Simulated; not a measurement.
**Cl3GaH3N: a spread of methods and bases**

How do the results and run time of Cl3GaH3N respond when the settings are drawn wide?

Method: the settings change from run to run; program: unnamed code, Gaussian basis.

## 1. The molecule

The structure was relaxed beforehand with PBE0-D4 in a triple-zeta def2 set.

8 atoms, charge 0, spin multiplicity 1.

Atoms are counted from 1 here; the program's logs count them from 0.

Bond lengths: N1–Ga2 2.067 Å, N1–H6 1.015 Å, N1–H7 1.015 Å, N1–H8 1.015 Å, Ga2–Cl3 2.155 Å, Ga2–Cl4 2.155 Å, Ga2–Cl5 2.155 Å. Angles: Ga2–N1–H6 110.3°, Ga2–N1–H7 110.3°, Ga2–N1–H8 110.3°, H6–N1–H7 108.6°, H6–N1–H8 108.6°, H7–N1–H8 108.6°, N1–Ga2–Cl3 100.5°, N1–Ga2–Cl4 100.5°, N1–Ga2–Cl5 100.5°, Cl3–Ga2–Cl4 116.7°, Cl3–Ga2–Cl5 116.8°, Cl4–Ga2–Cl5 116.8°.

As a file:

```
N    -0.70540   -0.25819    0.71608
Ga    0.70788    0.23681   -0.70934
Cl    2.14194   -1.34259   -0.40561
Cl   -0.48627    0.13138   -2.49990
Cl    1.27393    2.20367   -0.03535
H    -0.35722   -0.04737    1.64629
H    -1.56017    0.26814    0.56343
H    -0.92248   -1.24894    0.66860
```

## 2. B3LYP5/def2-SVP

Set apart from the defaults: high accuracy.

The input, in.yaml:

```yaml
crystal:
  periodic: [false, false, false]
  atoms:
    - {symbol: N, position_ang: [-0.705400, -0.258192, 0.716083]}
    - {symbol: Ga, position_ang: [0.707877, 0.236808, -0.709341]}
    - {symbol: Cl, position_ang: [2.141943, -1.342589, -0.405608]}
    - {symbol: Cl, position_ang: [-0.486271, 0.131379, -2.499898]}
    - {symbol: Cl, position_ang: [1.273926, 2.203669, -0.035348]}
    - {symbol: H, position_ang: [-0.357218, -0.047366, 1.646290]}
    - {symbol: H, position_ang: [-1.560174, 0.268135, 0.563426]}
    - {symbol: H, position_ang: [-0.922482, -1.248943, 0.668597]}
basis:
  gaussian: {orbitals: def2-SVP}
hamiltonian: {xc: {name: B3LYP5}}
accuracy: high
output: {forces: true}
```

Run with:

```console
> dft run in.yaml --threads 4 --pin off --events-out ev --progress --plain --max-ram 10444MiB
```

What it wrote, shortened:

```text
Functional definition: B3LYP5
  name "B3LYP5"
  cite "Stephens, Devlin, Chabalowski & Frisch, J. Phys. Chem. 98, 11623 (1994) doi:10.1021/j100096a001"
  cite "Becke, Phys. Rev. A 38, 3098 (1988) doi:10.1103/PhysRevA.38.3098"
  cite "Lee, Yang & Parr, Phys. Rev. B 37, 785 (1988) doi:10.1103/PhysRevB.37.785"
  cite "Vosko, Wilk & Nusair, Can. J. Phys. 58, 1200 (1980) doi:10.1139/p80-159"
[...]
2374 factors; integrals over basis functions are off by at most 3.2e-8 eV
[...]
mean field -91463.82165945 eV, -3361.2334495800 hartree, gradient 2.8e-8 eV, S^2 0.000000; 0 other end points of the search recorded, 0 dependent functions left out
[...]
reference -91463.82170068 eV, -3361.2334510950 hartree; 46, 46 occupied and 69, 69 virtual orbitals, 2374 factors
Total energy: -91463.82170068 eV, -3361.2334510950 hartree
Atom 0 at    -0.705400    -0.258192     0.716083 Å, force     0.123250     0.043192    -0.124085 eV/Å
Atom 1 at     0.707877     0.236808    -0.709341 Å, force     0.059626     0.020671    -0.060119 eV/Å
Atom 2 at     2.141943    -1.342589    -0.405608 Å, force     0.263789    -0.301206     0.057246 eV/Å
Atom 3 at    -0.486271     0.131379    -2.499898 Å, force    -0.229508    -0.015997    -0.332884 eV/Å
Atom 4 at     1.273926     2.203669    -0.035348 Å, force     0.106548     0.366634     0.133357 eV/Å
Atom 5 at    -0.357218    -0.047366     1.646290 Å, force     0.093236     0.075853     0.347888 eV/Å
Atom 6 at    -1.560174     0.268135     0.563426 Å, force    -0.325887     0.167046    -0.036267 eV/Å
Atom 7 at    -0.922482    -1.248943     0.668597 Å, force    -0.091054    -0.356192     0.014864 eV/Å
Dipole moment:    -0.910961    -0.318967     0.918797 e Å
```

It took 5.5 s on 4 threads of Arm Neoverse V2, shared host; peak memory 0.58 GiB.

Largest force 0.405 eV/Å, dipole 6.40 D.

## 3. r2SCAN0/def2-mTZVP

Options: multiplicity 3, the search for lower states set to full.

in.yaml: that of step 2 with these lines changed.

```diff
@@ -12,5 +12,6 @@
 basis:
-  gaussian: {orbitals: def2-SVP}
-hamiltonian: {xc: {name: B3LYP5}}
-accuracy: high
+  gaussian: {orbitals: def2-mTZVP}
+magnetization: {spin_polarized: true, initial_magnetization: 2}
+hamiltonian: {xc: {name: r2SCAN0}}
+scf: {lower_state_search: full}
 output: {forces: true}
```

The command is unchanged.

What it wrote, shortened:

```text
Functional definition: r2SCAN0
  name "r2SCAN0"
  cite "Bursch, Neugebauer, Ehlert & Grimme, J. Chem. Phys. 156, 134105 (2022) doi:10.1063/5.0086040"
  cite "Furness, Kaplan, Ning, Perdew & Sun, J. Phys. Chem. Lett. 11, 8208 (2020) doi:10.1021/acs.jpclett.0c02405"
  cite "Furness, Kaplan, Ning, Perdew & Sun, J. Phys. Chem. Lett. 11, 9248 (2020) doi:10.1021/acs.jpclett.0c03077"
  parent r2scan
[...]
1148 factors; integrals over basis functions are off by at most 1.1e-3 eV
[...]
mean field -91480.78378069 eV, -3361.8567960382 hartree, gradient 1.2e-5 eV, S^2 2.007836; 11 other end points of the search recorded, 0 dependent functions left out
[...]
reference -91480.78379140 eV, -3361.8567964315 hartree; 47, 45 occupied and 83, 85 virtual orbitals, 1148 factors
Total energy: -91480.78379140 eV, -3361.8567964315 hartree
Atom 0 at    -0.705400    -0.258192     0.716083 Å, force    -0.163154    -0.057130     0.164653 eV/Å
Atom 1 at     0.707877     0.236808    -0.709341 Å, force     0.067673     0.023278    -0.068214 eV/Å
Atom 2 at     2.141943    -1.342589    -0.405608 Å, force     1.886846    -2.455970     0.720224 eV/Å
Atom 3 at    -0.486271     0.131379    -2.499898 Å, force    -2.050558    -0.252132    -2.418809 eV/Å
Atom 4 at     1.273926     2.203669    -0.035348 Å, force     0.585129     2.856073     1.273421 eV/Å
Atom 5 at    -0.357218    -0.047366     1.646290 Å, force    -0.105093    -0.041102     0.112113 eV/Å
Atom 6 at    -1.560174     0.268135     0.563426 Å, force    -0.109065    -0.032868     0.110816 eV/Å
Atom 7 at    -0.922482    -1.248943     0.668597 Å, force    -0.111777    -0.040148     0.105796 eV/Å
Dipole moment:    -0.798199    -0.279483     0.805051 e Å
```

Run time: 47 s. Hardware: 4 threads of Arm Neoverse V2, shared host; peak memory 0.73 GiB.

Largest force 3.181 eV/Å, dipole 5.61 D, ⟨S²⟩ 2.008.

## 4. r2SCANh/cc-pVTZ

Options: multiplicity 3, a point charge of 2.00 e beside it, high accuracy.

in.yaml: that of step 3 with these lines changed.

```diff
@@ -12,6 +12,6 @@
 basis:
-  gaussian: {orbitals: def2-mTZVP}
+  gaussian: {orbitals: cc-pVTZ, point_charges: [{charge: 2.00, position_ang: [5.040, -0.587, 0.109]}]}
 magnetization: {spin_polarized: true, initial_magnetization: 2}
-hamiltonian: {xc: {name: r2SCAN0}}
-scf: {lower_state_search: full}
+hamiltonian: {xc: {name: r2SCANh}}
+accuracy: high
 output: {forces: true}
```

Same command.

What it wrote, shortened:

```text
Functional definition: r2SCANh
  name "r2SCANh"
  cite "Bursch, Neugebauer, Ehlert & Grimme, J. Chem. Phys. 156, 134105 (2022) doi:10.1063/5.0086040"
  cite "Furness, Kaplan, Ning, Perdew & Sun, J. Phys. Chem. Lett. 11, 8208 (2020) doi:10.1021/acs.jpclett.0c02405"
  cite "Furness, Kaplan, Ning, Perdew & Sun, J. Phys. Chem. Lett. 11, 9248 (2020) doi:10.1021/acs.jpclett.0c03077"
  parent r2scan
[...]
3622 factors; integrals over basis functions are off by at most 4.5e-9 eV
[...]
mean field -91486.87121439 eV, -3362.0805051001 hartree, gradient 8.3e-8 eV, S^2 2.008537; 10 other end points of the search recorded, 0 dependent functions left out
[...]
reference -91486.87121750 eV, -3362.0805052147 hartree; 47, 45 occupied and 170, 172 virtual orbitals, 3622 factors
Total energy: -91486.87121750 eV, -3362.0805052147 hartree
Atom 0 at    -0.705400    -0.258192     0.716083 Å, force     0.097322     0.058087    -0.195203 eV/Å
Atom 1 at     0.707877     0.236808    -0.709341 Å, force     0.606021     0.069081     0.904714 eV/Å
Atom 2 at     2.141943    -1.342589    -0.405608 Å, force     4.323464    -1.736023     1.240612 eV/Å
Atom 3 at    -0.486271     0.131379    -2.499898 Å, force    -2.021685     0.143299    -2.387687 eV/Å
Atom 4 at     1.273926     2.203669    -0.035348 Å, force     0.132084     2.133083     0.722890 eV/Å
Atom 5 at    -0.357218    -0.047366     1.646290 Å, force    -0.155025    -0.042003     0.047567 eV/Å
Atom 6 at    -1.560174     0.268135     0.563426 Å, force    -0.120329    -0.036612     0.132907 eV/Å
Atom 7 at    -0.922482    -1.248943     0.668597 Å, force    -0.114459    -0.004827     0.118896 eV/Å
Dipole moment:    -2.805757     0.406974     0.233678 e Å
```

It took 2.6 min on 4 threads of Arm Neoverse V2, shared host; peak memory 2.2 GiB.

Largest force 4.821 eV/Å, dipole 13.66 D, ⟨S²⟩ 2.009.

## 5. r2SCAN/6-31G*

in.yaml: that of step 4 with these lines changed.

```diff
@@ -12,6 +12,4 @@
 basis:
-  gaussian: {orbitals: cc-pVTZ, point_charges: [{charge: 2.00, position_ang: [5.040, -0.587, 0.109]}]}
-magnetization: {spin_polarized: true, initial_magnetization: 2}
-hamiltonian: {xc: {name: r2SCANh}}
-accuracy: high
+  gaussian: {orbitals: "6-31G*"}
+hamiltonian: {xc: {name: r2SCAN}}
 output: {forces: true}
```

Same command.

What it wrote, shortened:

```text
Functional definition: r2SCAN
  name "r2SCAN"
  cite "Furness, Kaplan, Ning, Perdew & Sun, J. Phys. Chem. Lett. 11, 8208 (2020) doi:10.1021/acs.jpclett.0c02405"
  cite "Furness, Kaplan, Ning, Perdew & Sun, J. Phys. Chem. Lett. 11, 9248 (2020) doi:10.1021/acs.jpclett.0c03077"
  parent r2scan
[...]
1389 factors; their error is unknown
[...]
mean field -91478.26152389 eV, -3361.7641048101 hartree, gradient 6.0e-5 eV, S^2 0.000000; 0 other end points of the search recorded, 0 dependent functions left out
[...]
reference -91478.26153760 eV, -3361.7641053143 hartree; 46, 46 occupied and 67, 67 virtual orbitals, 1389 factors
Total energy: -91478.26153760 eV, -3361.7641053143 hartree
Atom 0 at    -0.705400    -0.258192     0.716083 Å, force     0.150246     0.052830    -0.151515 eV/Å
Atom 1 at     0.707877     0.236808    -0.709341 Å, force     0.018582     0.006574    -0.019014 eV/Å
Atom 2 at     2.141943    -1.342589    -0.405608 Å, force     0.062178    -0.069019     0.012822 eV/Å
Atom 3 at    -0.486271     0.131379    -2.499898 Å, force    -0.052432    -0.004447    -0.078092 eV/Å
Atom 4 at     1.273926     2.203669    -0.035348 Å, force     0.025127     0.085303     0.030280 eV/Å
Atom 5 at    -0.357218    -0.047366     1.646290 Å, force     0.077850     0.050767     0.239029 eV/Å
Atom 6 at    -1.560174     0.268135     0.563426 Å, force    -0.220637     0.126961    -0.030642 eV/Å
Atom 7 at    -0.922482    -1.248943     0.668597 Å, force    -0.060912    -0.248969    -0.002869 eV/Å
Dipole moment:    -0.946263    -0.331334     0.954409 e Å
```

It took 3.2 s on 4 threads of Arm Neoverse V2, shared host.

Largest force 0.256 eV/Å, dipole 6.65 D.

## 6. rPW86-PBE/def2-SVPD

Options: atoms shaken by 0.08 Å, rVV10 dispersion, the search for lower states set to light.

The input, in.yaml:

```yaml
crystal:
  periodic: [false, false, false]
  atoms:
    - {symbol: N, position_ang: [-0.625512, -0.291329, 0.682610]}
    - {symbol: Ga, position_ang: [0.731390, 0.151150, -0.781715]}
    - {symbol: Cl, position_ang: [2.084179, -1.438088, -0.413985]}
    - {symbol: Cl, position_ang: [-0.465937, -0.015295, -2.559661]}
    - {symbol: Cl, position_ang: [1.296220, 2.414370, -0.002780]}
    - {symbol: H, position_ang: [-0.321523, 0.000186, 1.641615]}
    - {symbol: H, position_ang: [-1.516904, 0.277114, 0.550547]}
    - {symbol: H, position_ang: [-0.888474, -1.147086, 0.506819]}
basis:
  gaussian: {orbitals: def2-SVPD}
hamiltonian: {xc: {name: rPW86-PBE}, dispersion: rvv10}
scf: {lower_state_search: light}
output: {forces: true}
```

Launched as before.

What it wrote, shortened:

```text
Functional definition: rPW86-PBE+rVV10
  name "rPW86-PBE+rVV10"
  cite "Murray, Lee & Langreth, J. Chem. Theory Comput. 5, 2754 (2009) doi:10.1021/ct900365q"
  cite "Perdew, Burke & Ernzerhof, Phys. Rev. Lett. 77, 3865 (1996) doi:10.1103/PhysRevLett.77.3865"
  cite "Vydrov & Van Voorhis, J. Chem. Phys. 133, 244103 (2010) doi:10.1063/1.3521275"
  cite "Sabatini, Gorni & de Gironcoli, Phys. Rev. B 87, 041108(R) (2013) doi:10.1103/PhysRevB.87.041108"
  parent "pbe"
[...]
1610 factors; their error is unknown
[...]
mean field -91517.09907683 eV, -3363.1913585558 hartree, gradient 5.6e-5 eV, S^2 0.000000; 0 other end points of the search recorded, 0 dependent functions left out
[...]
reference -91517.09920340 eV, -3363.1913632070 hartree; 46, 46 occupied and 117, 117 virtual orbitals, 1610 factors
Total energy: -91517.09920340 eV, -3363.1913632070 hartree
Atom 0 at    -0.625512    -0.291329     0.682610 Å, force     0.063440     8.236929     1.397083 eV/Å
Atom 1 at     0.731390     0.151150    -0.781715 Å, force     0.301925     2.515264     0.664443 eV/Å
Atom 2 at     2.084179    -1.438088    -0.413985 Å, force     0.895213    -0.767765     0.166463 eV/Å
Atom 3 at    -0.465937    -0.015295    -2.559661 Å, force    -0.341405     0.055420    -0.504930 eV/Å
Atom 4 at     1.296220     2.414370    -0.002780 Å, force    -0.427318    -1.739555    -0.587369 eV/Å
Atom 5 at    -0.321523     0.000186     1.641615 Å, force     0.001442    -1.022579    -0.674552 eV/Å
Atom 6 at    -1.516904     0.277114     0.550547 Å, force     1.124028    -0.443357    -0.085524 eV/Å
Atom 7 at    -0.888474    -1.147086     0.506819 Å, force    -1.617325    -6.834356    -0.375614 eV/Å
Dipole moment:    -0.883361    -0.520363     0.745269 e Å
```

It took 8.5 s on 4 threads of Arm Neoverse V2, shared host.

Largest force 8.355 eV/Å, dipole 6.09 D.

## 7. B97/aug-cc-pVDZ

Options: unrestricted orbitals, atoms shaken by 0.15 Å.

The input, in.yaml:

```yaml
crystal:
  periodic: [false, false, false]
  atoms:
    - {symbol: N, position_ang: [-0.609127, -0.202056, 0.648128]}
    - {symbol: Ga, position_ang: [0.703895, 0.016975, -0.407029]}
    - {symbol: Cl, position_ang: [1.934938, -1.507254, -0.480666]}
    - {symbol: Cl, position_ang: [-0.228285, 0.231677, -2.262334]}
    - {symbol: Cl, position_ang: [1.267884, 1.988677, -0.083320]}
    - {symbol: H, position_ang: [-0.203844, -0.264518, 1.749646]}
    - {symbol: H, position_ang: [-1.444221, 0.357543, 0.309154]}
    - {symbol: H, position_ang: [-0.820380, -1.406243, 0.880596]}
basis:
  gaussian: {orbitals: aug-cc-pVDZ}
magnetization: {spin_polarized: true, initial_magnetization: 0}
hamiltonian: {xc: {name: B97}}
output: {forces: true}
```

Launched as before.

What it wrote, shortened:

```text
Functional definition: B97
  name "B97"
  cite "Becke, J. Chem. Phys. 107, 8554 (1997) doi:10.1063/1.475007"
[...]
      + integral(e_c_pw_opposite_spin*poly(b97_u_opposite, cos0, cos1, cos2))
1689 factors; integrals over basis functions are off by at most 9.9e-4 eV
[...]
mean field -91478.89411021 eV, -3361.7873519286 hartree, gradient 1.2e-5 eV, S^2 0.000000; 0 other end points of the search recorded, 0 dependent functions left out
[...]
reference -91478.89415008 eV, -3361.7873533941 hartree; 46, 46 occupied and 121, 121 virtual orbitals, 1689 factors
Total energy: -91478.89415008 eV, -3361.7873533941 hartree
Atom 0 at    -0.609127    -0.202056     0.648128 Å, force    -4.757419    -6.512068     9.033902 eV/Å
Atom 1 at     0.703895     0.016975    -0.407029 Å, force     3.263780     3.035363    -4.198818 eV/Å
Atom 2 at     1.934938    -1.507254    -0.480666 Å, force     3.500088    -4.214585     0.321144 eV/Å
Atom 3 at    -0.228285     0.231677    -2.262334 Å, force    -1.588566    -0.023094    -2.498737 eV/Å
Atom 4 at     1.267884     1.988677    -0.083320 Å, force     1.067206     2.424280     0.999195 eV/Å
Atom 5 at    -0.203844    -0.264518     1.749646 Å, force    -1.931993     1.972224    -3.169124 eV/Å
Atom 6 at    -1.444221     0.357543     0.309154 Å, force     0.595237    -0.840889     1.542949 eV/Å
Atom 7 at    -0.820380    -1.406243     0.880596 Å, force    -0.148334     4.158769    -2.030511 eV/Å
Dipole moment:    -0.860916    -0.541804     1.197479 e Å
```

It took 18 s on 4 threads of Arm Neoverse V2, shared host; peak memory 1 GiB.

Largest force 12.110 eV/Å, dipole 7.55 D, ⟨S²⟩ 0.000.

## 8. wB97X/def2-SVPD

Options: the search for lower states set to full.

The input, in.yaml:

```yaml
crystal:
  periodic: [false, false, false]
  atoms:
    - {symbol: N, position_ang: [-0.705400, -0.258192, 0.716083]}
    - {symbol: Ga, position_ang: [0.707877, 0.236808, -0.709341]}
    - {symbol: Cl, position_ang: [2.141943, -1.342589, -0.405608]}
    - {symbol: Cl, position_ang: [-0.486271, 0.131379, -2.499898]}
    - {symbol: Cl, position_ang: [1.273926, 2.203669, -0.035348]}
    - {symbol: H, position_ang: [-0.357218, -0.047366, 1.646290]}
    - {symbol: H, position_ang: [-1.560174, 0.268135, 0.563426]}
    - {symbol: H, position_ang: [-0.922482, -1.248943, 0.668597]}
basis:
  gaussian: {orbitals: def2-SVPD}
hamiltonian: {xc: {name: wB97X}}
scf: {lower_state_search: full}
output: {forces: true}
```

The command is unchanged.

What it wrote, shortened:

```text
Functional definition: wB97X
  name "wB97X"
  cite "Chai & Head-Gordon, J. Chem. Phys. 128, 084106 (2008) doi:10.1063/1.2834918"
  cite "Becke, J. Chem. Phys. 107, 8554 (1997) doi:10.1063/1.475007"
[...]
  # The coefficients of nought are those of the uniform gas.
[...]
      + exact_x_lr(omega)
[...]
      + integral(e_c_pw_opposite_spin*poly(b97_u_opposite, 1, cos1, cos2, cos3, cos4))
1527 factors; integrals over basis functions are off by at most 9.6e-4 eV
529 factors; integrals over basis functions are off by at most 2.5e-5 eV
[...]
mean field -91472.93116188 eV, -3361.5682176195 hartree, gradient 5.3e-5 eV, S^2 0.000000; 0 other end points of the search recorded, 0 dependent functions left out
[...]
reference -91472.93111700 eV, -3361.5682159700 hartree; 46, 46 occupied and 117, 117 virtual orbitals, 1527 factors
Total energy: -91472.93111700 eV, -3361.5682159700 hartree
Atom 0 at    -0.705400    -0.258192     0.716083 Å, force     0.206276     0.072484    -0.208263 eV/Å
Atom 1 at     0.707877     0.236808    -0.709341 Å, force    -0.089075    -0.031432     0.089892 eV/Å
Atom 2 at     2.141943    -1.342589    -0.405608 Å, force     0.123953    -0.134524     0.026502 eV/Å
Atom 3 at    -0.486271     0.131379    -2.499898 Å, force    -0.101716    -0.009995    -0.154150 eV/Å
Atom 4 at     1.273926     2.203669    -0.035348 Å, force     0.047949     0.169139     0.056669 eV/Å
Atom 5 at    -0.357218    -0.047366     1.646290 Å, force     0.043786     0.028358     0.186051 eV/Å
Atom 6 at    -1.560174     0.268135     0.563426 Å, force    -0.171182     0.089288    -0.005915 eV/Å
Atom 7 at    -0.922482    -1.248943     0.668597 Å, force    -0.059991    -0.183318     0.009214 eV/Å
Dipole moment:    -0.890554    -0.311817     0.898210 e Å
```

Run time: 9 s. Hardware: 4 threads of Arm Neoverse V2, shared host; peak memory 0.69 GiB.

Largest force 0.302 eV/Å, dipole 6.26 D.

## 9. BHLYP/STO-3G

Set apart from the defaults: density fitting with def2-universal-jkfit, D4 dispersion.

in.yaml: that of step 8 with these lines changed.

```diff
@@ -12,5 +12,3 @@
 basis:
-  gaussian: {orbitals: def2-SVPD}
-hamiltonian: {xc: {name: wB97X}}
-scf: {lower_state_search: full}
-output: {forces: true}
+  gaussian: {orbitals: STO-3G, fitting: {mean_field: def2-universal-jkfit}}
+hamiltonian: {xc: {name: BHLYP}, dispersion: d4}
```

The command is unchanged.

What it wrote:

```text
Functional definition: BHLYP
  name "BHLYP"
  cite "Becke, J. Chem. Phys. 98, 1372 (1993) doi:10.1063/1.464304"
  cite "Becke, Phys. Rev. A 38, 3098 (1988) doi:10.1103/PhysRevA.38.3098"
  cite "Lee, Yang & Parr, Phys. Rev. B 37, 785 (1988) doi:10.1103/PhysRevB.37.785"
  parameter a = 0.5
  exchange = (1 - a)*b88_x + a*exact_x
  correlation = lyp_c
781 factors; integrals over basis functions are off by at most 1.6e-2 eV
mean field evaluation 1: about -90313.1939 eV, gradient 2.4e2 eV
mean field evaluation 2: about -90380.5996 eV, gradient 1.1e2 eV
mean field evaluation 4: about -90444.9944 eV, gradient 2.5e1 eV
mean field evaluation 8: about -90447.9389 eV, gradient 1.9e0 eV
mean field evaluation 16: about -90447.9563 eV, gradient 1.0e-3 eV
mean field -90447.95631359 eV, -3323.9010866977 hartree, gradient 9.9e-6 eV, S^2 0.000000; 0 other end points of the search recorded, 0 dependent functions left out
reference -90447.95645931 eV, -3323.9010920528 hartree; 46, 46 occupied and 7, 7 virtual orbitals, 781 factors
Total energy: -90448.34835622 eV, -3323.9154939984 hartree
```

It took 0.6 s on 4 threads of Arm Neoverse V2, shared host.

## 10. The runs in one table

| level | charge | multiplicity | geometry | functions | energy (eV) | time |
| --- | --- | --- | --- | --- | --- | --- |
| B3LYP5/def2-SVP | 0 | 1 | relaxed | 115 | -91463.822 | 5.5 s |
| r2SCAN0/def2-mTZVP | 0 | 3 | relaxed | 130 | -91480.784 | 47 s |
| r2SCANh/cc-pVTZ | 0 | 3 | relaxed, point charge | 217 | -91486.871 | 2.6 min |
| r2SCAN/6-31G* | 0 | 1 | relaxed | 113 | -91478.262 | 3.2 s |
| rPW86-PBE/def2-SVPD | 0 | 1 | shaken | 163 | -91517.099 | 8.5 s |
| B97/aug-cc-pVDZ | 0 | 1 | shaken | 167 | -91478.894 | 18 s |
| wB97X/def2-SVPD | 0 | 1 | relaxed | 163 | -91472.931 | 9 s |
| BHLYP/STO-3G | 0 | 1 | relaxed | 53 | -90448.348 | 0.6 s |

## 11. Summary of results

| quantity | value |
| --- | --- |
| runs | 8 |
| quickest | BHLYP/STO-3G, 0.6 s |
| slowest | r2SCANh/cc-pVTZ, 2.6 min |
| spread of total energies, same state and geometry | 1029.9 eV |
| dipole, same state and geometry | 6.26 to 6.65 D |

Run time spans a factor of 263, from BHLYP/STO-3G to r2SCANh/cc-pVTZ. The jobs differ in tasks and options as well as level. The totals spread over 1030 eV; they can't be compared across methods or bases. At the PBE0-D4/def2-TZVP geometry and in the same state, runs without warnings or point charges leave forces up to 0.40 eV/Å (B3LYP5/def2-SVP), against 12.1 eV/Å where the atoms were moved. At that geometry and state the dipole changes by 6 % between the lowest and highest value.
